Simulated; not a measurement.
**SrFe2As2: magnetic states**

Aim: for SrFe2As2, compare magnetic states.

Program: an electronic-structure code. Level of theory: DFT PBE, scalar-relativistic, plane waves, PAW. These are calculated values, not measurements.

**1. The structure to begin with**

The structure is orthorhombic, space group Fmmm (No. 69). Conventional cell: a = 5.465 Å, b = 5.530 Å, c = 12.213 Å, α = 90.00°, β = 90.00°, γ = 90.00°. Sr (site symmetry mmm) has 8 As at 3.22 to 3.24 Å and 8 Fe at 3.62 Å as nearest neighbours. Fe (site symmetry 222) is surrounded by 4 As at 2.37 Å. As (site symmetry mm2) is surrounded by 4 Fe at 2.37 Å and 4 Sr at 3.22 to 3.24 Å.

Structure file:

```xyz
10
Lattice="5.5300 0.0000 0.0000 0.0000 5.4650 0.0000 0.0000 2.7325 6.1065" Properties=species:S:1:pos:R:3 pbc="T T T"
Sr    0.0000    0.0000    0.0000
Sr    2.7650    2.7325    0.0000
Fe    1.3825    1.3662    3.0532
Fe    4.1475    4.0987    3.0532
Fe    4.1475    1.3662    3.0532
Fe    1.3825    4.0987    3.0532
As    0.0000    5.4650    4.4113
As    2.7650    2.7325    4.4113
As    0.0000    2.7325    1.6952
As    2.7650    5.4650    1.6952
```

The structure comes from the Crystallography Open Database.

**2. Single point: SrFe2As2, moments +−+−**

The input, input.yaml:

```yaml
crystal:
  lattice:
    - [5.53, 0.0, 0.0]
    - [0.0, 5.465, 0.0]
    - [0.0, 2.7325, 6.1065]
  atoms:
    - { symbol: Sr, position: [0.0, 0.0, 0.0] }
    - { symbol: Sr, position: [0.5, 0.5, 0.0] }
    - { symbol: Fe, position: [0.25, 0.0, 0.5], spin: 2.0 }
    - { symbol: Fe, position: [0.75, 0.5, 0.5], spin: -2.0 }
    - { symbol: Fe, position: [0.75, 0.0, 0.5], spin: 2.0 }
    - { symbol: Fe, position: [0.25, 0.5, 0.5], spin: -2.0 }
    - { symbol: As, position: [0.0, 0.6388, 0.7224] }
    - { symbol: As, position: [0.5, 0.1388, 0.7224] }
    - { symbol: As, position: [0.0, 0.3612, 0.2776] }
    - { symbol: As, position: [0.5, 0.8612, 0.2776] }
magnetization:
  spin_polarized: true
scf:
  occupations: { method: gaussian, width: 0.05 }
output:
  forces: true
  stress: true
  populations: true
  write_density: true
  write_potential: true
  elf: true
  volumetric_format: npy
hamiltonian:
  xc: pbe
kpoints:
  mp_grid: { grid: [8, 8, 6] }
```

Command:

```console
$ dft run input.yaml --threads 4 --pin off --max-ram 8192MiB --backend cpu --events-out ev --progress --plain --runs-dir out
```

Output, shortened:

```text
Warning: crystal.symmetry: narrowed to the stabiliser of the k-point mesh — unitary ops 8 → 4; excluded 4 operations that carry a point of the 8×8×6 mesh (shift [0, 0, 0]) off the mesh (the run samples exactly the mesh kpoints.mp_grid names, as under crystal.symmetry.detect: false, and [...]
Warning: RAYON_NUM_THREADS=4 ignored (pool sized by the plan → 4); use --threads N
[...]
Pseudopotentials: kind: paw
Pseudopotential: Sr, paw, valence charge 10, recommended cutoff 420 eV (normal), Sr.paw
Pseudopotential: Fe, paw, valence charge 16, recommended cutoff 420 eV (normal), Fe.paw
Pseudopotential: As, paw, valence charge 15, recommended cutoff 420 eV (normal), As.paw
Functional definition: PBE
[...]
Crystal: 10 atoms, lattice volume = 184.547 Å³
Basis set: ecut = 420 eV, 3611 PW (Γ), exchange–correlation on 80×80×90 points (8 copies of the dense FFT grid, shifted against one another)
Bands: 92, of which v1, the nominal top of the filled ones, is band 72 counted from 1 (71 counted from 0)
Symmetry: 4 space group operations
k-points: 130 of 384
[...]
Starting moments: Σ|m| = 8 μB on 4 of 10 sites
[...]
SCF iter   1: F=—  HF=-44437.455399 eV  |F-HF|=—  |Δ(HF+E_count)|=         —  Δρ=3.20e-2 (↑3.20e-2 ↓3.20e-2)  dr2=4.48e0  dr2_m=9.73e-1  M=0.000 μB ∫|m|=9.311 μB  β_m=0.30  ethr=3.10e-3  ⟨swp⟩=6.6  Hψ=48366  notcnv=0  defer=421
[...]
spin=Collinear: Kerker preconditioning applied to the charge; magnetization (m = ρ↑ − ρ↓) channel mixes plain (no charge-response kernel on spin).
[...]
SCF iter  13: F=-44440.432758 eV  HF=-44440.432758 eV  |F-HF|=1.16e-9  |Δ(HF+E_count)|=   6.59e-9  Δρ=5.45e-7 (↑5.45e-7 ↓5.45e-7)  dr2=2.91e-9  dr2_m=1.53e-10  M=0.000 μB ∫|m|=8.422 μB  ethr=6.94e-11  ⟨swp⟩=15.4  Hψ=86817  notcnv=0
[...]
SCF converged after 13 iterations
Magnetization: 0.0000 μB (72.0000 up, 72.0000 down)
Absolute magnetization: 8.4361 μB (∫|ρ↑−ρ↓|, with the PAW one-centre terms)
Spin contamination: 3.4195 ħ² per cell (⟨S²⟩ above its minimum at these occupations)
[...]
Free energy (F): -44440.432758 eV
[...]
E sigma→0 (E₀):  -44440.431597 eV
Entropy (-TS):   -0.002323 eV (-0.232 meV/atom)
Fermi energy:    12.934407 eV
[...]
--- Forces (eV/Å), atoms counted from 1 ---
  atom   1  Sr     0.00000000     0.00000000     0.00000000
  atom   2  Sr     0.00000000     0.00000000     0.00000000
  atom   3  Fe     0.00051673     0.00000000     0.00000000
  atom   4  Fe     0.00051673     0.00000000     0.00000000
  atom   5  Fe    -0.00051673     0.00000000     0.00000000
  atom   6  Fe    -0.00051673     0.00000000     0.00000000
  atom   7  As     0.00000000    -0.00065940    -0.24455623
  atom   8  As     0.00000000    -0.00065940    -0.24455623
[...]
--- Stress (GPa, compression-positive) ---
        0.223602       0.000000       0.000000
        0.000000       3.775592       0.001955
        0.000000       0.001955       0.945023
  P = ⅓ Tr σ = 1.6481 GPa (16.481 kbar)
--- Band table (eV; the first three rows and the last of 260) ---
[...]
--- Löwdin populations: 10 sites ---
  site symbol       q [e]    m [muB]
     0     Sr      8.4049    -0.0000
     1     Sr      8.4049     0.0000
     2     Fe     15.5998     1.8992
     3     Fe     15.5998    -1.8992
     4     Fe     15.5998     1.8992
     5     Fe     15.5998    -1.8992
     6     As     15.7875     0.0001
     7     As     15.7875    -0.0001
     8     As     15.7875     0.0001
     9     As     15.7875    -0.0001
  spilling = 0.011395 (of n_electrons = 144.000000)
```

Run time: 83 s. Hardware: 4 threads of Intel Xeon Platinum 8259CL at 2.50GHz (Skylake/Cascade Lake), shared host; peak memory 2.7 GiB.

Site by site:

| atom | moment in the atom's sphere (μB) | Löwdin electrons |
| --- | --- | --- |
| Sr1 | 0.00 | 8.40 |
| Sr2 | 0.00 | 8.40 |
| Fe3 | 1.84 | 15.60 |
| Fe4 | -1.84 | 15.60 |
| Fe5 | 1.84 | 15.60 |
| Fe6 | -1.84 | 15.60 |
| As7 | 0.00 | 15.79 |
| As8 | 0.00 | 15.79 |
| As9 | 0.00 | 15.79 |
| As10 | 0.00 | 15.79 |

The Löwdin counts miss 1.64 of the 144 electrons, which the atomic orbitals do not span, so they are no charges.

Axes a, b and c in the maps are those of the conventional cell.

Density in the ac plane at y = 0.000 (fractional), which holds Sr and As.

Ten even steps from '0' (0.06 e/Å³) to '9' (27.25 e/Å³):
```
0000000000
0000020000
0000191000
0000000000
0000000000
0000000000
9100000001
2000000000
0000000000
0000000000
0000000000
2000000000
9100000001
0000000000
0000000000
0000000000
0000191000
0000020000
0000000000
0000000000
```
Columns run along a and rows up along c, over one cell in 10 and 20 even steps from the bottom left corner. Atoms in the plane (fractional): Sr at (0.00, 0.00), Sr at (0.50, 0.50), As at (0.00, 0.36), As at (0.50, 0.86), As at (0.00, 0.64), As at (0.50, 0.14).

ELF in the same plane.

Ten even steps from '0' (0.00) to '9' (0.83):
```
9923888329
3127747721
0147525741
2246656642
5444454444
5664222466
2574101475
4772131277
8832999238
2205909502
8832999238
4772131277
2574101475
5664222466
5444454444
2246656642
0147525741
3127747721
9923888329
0950222059
```
Columns run along a and rows up along c, over one cell in 10 and 20 even steps from the bottom left corner. Atoms in the plane (fractional): Sr at (0.00, 0.00), Sr at (0.50, 0.50), As at (0.00, 0.36), As at (0.50, 0.86), As at (0.00, 0.64), As at (0.50, 0.14).

Both are smooth PAW fields of the valence electrons: close to the nuclei they are not physical.

Spin density (up less down) in the ac plane at y = 0.000 (fractional), which holds Sr and As.

Ten even steps from ' ' (-0.03 e/Å³) to '@' (0.03 e/Å³):
```
====++**##==::--==++
++====++%%++  ==++++
++==--..--==**%%**++
====--..  ==@@%%**++
==--::::--==**####**
==  ..--====++**%%@@
==--..--==++++**%%**
++%%++====++++++==  
==##**++====++==--::
==++++++++++++++++++
==::--==++====++**##
++  ==++++++====++%%
==**%%**++++==--..--
==@@%%**++====--..  
==**####**==--::::--
==++**%%@@==  ..--==
++++**%%**==--..--==
++++++==  ++%%++====
==++==--::==##**++==
++++++++++==++++++++
```
Columns run along a and rows up along c, over one cell in 10 and 20 even steps from the bottom left corner. Atoms in the plane (fractional): Sr at (0.00, 0.00), Sr at (0.50, 0.50), As at (0.00, 0.36), As at (0.50, 0.86), As at (0.00, 0.64), As at (0.50, 0.14).

Maxima of ELF outside the ion cores: 0.71 beside As, off the lines to its neighbours, 1.1 Å from As.

**3. Single point: moments +−−+**

input.yaml, as its differences from that of step 2:

```diff
@@ -10,4 +10,4 @@
     - { symbol: Fe, position: [0.75, 0.5, 0.5], spin: -2.0 }
-    - { symbol: Fe, position: [0.75, 0.0, 0.5], spin: 2.0 }
-    - { symbol: Fe, position: [0.25, 0.5, 0.5], spin: -2.0 }
+    - { symbol: Fe, position: [0.75, 0.0, 0.5], spin: -2.0 }
+    - { symbol: Fe, position: [0.25, 0.5, 0.5], spin: 2.0 }
     - { symbol: As, position: [0.0, 0.6388, 0.7224] }
@@ -24,6 +24,2 @@
   populations: true
-  write_density: true
-  write_potential: true
-  elf: true
-  volumetric_format: npy
 hamiltonian:
```

Command:

```console
$ dft run input.yaml --threads 4 --pin off --max-ram 8192MiB --backend cpu --events-out ev --progress --plain --runs-dir out
```

Output, shortened:

```text
Warning: crystal.symmetry: narrowed to the stabiliser of the k-point mesh — unitary ops 8 → 4; excluded 4 operations that carry a point of the 8×8×6 mesh (shift [0, 0, 0]) off the mesh (the run samples exactly the mesh kpoints.mp_grid names, as under crystal.symmetry.detect: false, and [...]
Warning: RAYON_NUM_THREADS=4 ignored (pool sized by the plan → 4); use --threads N
[...]
Pseudopotentials: kind: paw
Pseudopotential: Sr, paw, valence charge 10, recommended cutoff 420 eV (normal), Sr.paw
Pseudopotential: Fe, paw, valence charge 16, recommended cutoff 420 eV (normal), Fe.paw
Pseudopotential: As, paw, valence charge 15, recommended cutoff 420 eV (normal), As.paw
Functional definition: PBE
[...]
Crystal: 10 atoms, lattice volume = 184.547 Å³
Basis set: ecut = 420 eV, 3611 PW (Γ), exchange–correlation on 80×80×90 points (8 copies of the dense FFT grid, shifted against one another)
Bands: 92, of which v1, the nominal top of the filled ones, is band 72 counted from 1 (71 counted from 0)
Symmetry: 4 space group operations
[...]
  atom   1  Sr    -0.00000000     0.00000000     0.00000000
  atom   2  Sr     0.00000000     0.00000000     0.00000000
  atom   3  Fe    -0.00022296     0.00000000     0.00000000
  atom   4  Fe    -0.00022296     0.00000000     0.00000000
  atom   5  Fe     0.00022296     0.00000000     0.00000000
  atom   6  Fe     0.00022296     0.00000000     0.00000000
  atom   7  As    -0.00000000    -0.00018968    -0.33071456
  atom   8  As     0.00000000    -0.00018968    -0.33071456
[...]
--- Stress (GPa, compression-positive) ---
        2.120938       0.000000       0.000000
        0.000000       1.343524       0.002869
        0.000000       0.002869       0.936922
  P = ⅓ Tr σ = 1.4671 GPa (14.671 kbar)
--- Band table (eV; the first three rows and the last of 260) ---
[...]
--- Löwdin populations: 10 sites ---
  site symbol       q [e]    m [muB]
     0     Sr      8.4046    -0.0000
     1     Sr      8.4046    -0.0000
     2     Fe     15.6043     1.8503
     3     Fe     15.6043    -1.8503
     4     Fe     15.6043    -1.8503
     5     Fe     15.6043     1.8503
     6     As     15.7848    -0.0000
     7     As     15.7848    -0.0000
     8     As     15.7848    -0.0000
     9     As     15.7848    -0.0000
  spilling = 0.011350 (of n_electrons = 144.000000)
```

Wall time 87 s (4 threads of Intel Xeon Platinum 8259CL at 2.50GHz (Skylake/Cascade Lake), shared host); peak memory 2.7 GiB.

By site:

| atom | moment in the atom's sphere (μB) | Löwdin electrons |
| --- | --- | --- |
| Sr1 | 0.00 | 8.40 |
| Sr2 | 0.00 | 8.40 |
| Fe3 | 1.79 | 15.60 |
| Fe4 | -1.79 | 15.60 |
| Fe5 | -1.79 | 15.60 |
| Fe6 | 1.79 | 15.60 |
| As7 | 0.00 | 15.78 |
| As8 | 0.00 | 15.78 |
| As9 | 0.00 | 15.78 |
| As10 | 0.00 | 15.78 |

The Löwdin counts miss 1.63 of the 144 electrons, which the atomic orbitals do not span, so they are no charges.

**4. The runs side by side**

```
step  volume (Å³/atom)  pressure (GPa)  energy above the lowest (meV/atom)  gap on the mesh (eV)  moment (μB/cell)  largest site moment (μB)  time
   2             18.45             1.6                                 0.0                  0.00              0.00                      1.84  83 s
   3             18.45             1.5                                 2.4                  0.00              0.00                      1.79  87 s
```

In words: The magnetic state reached may not be the lowest one.
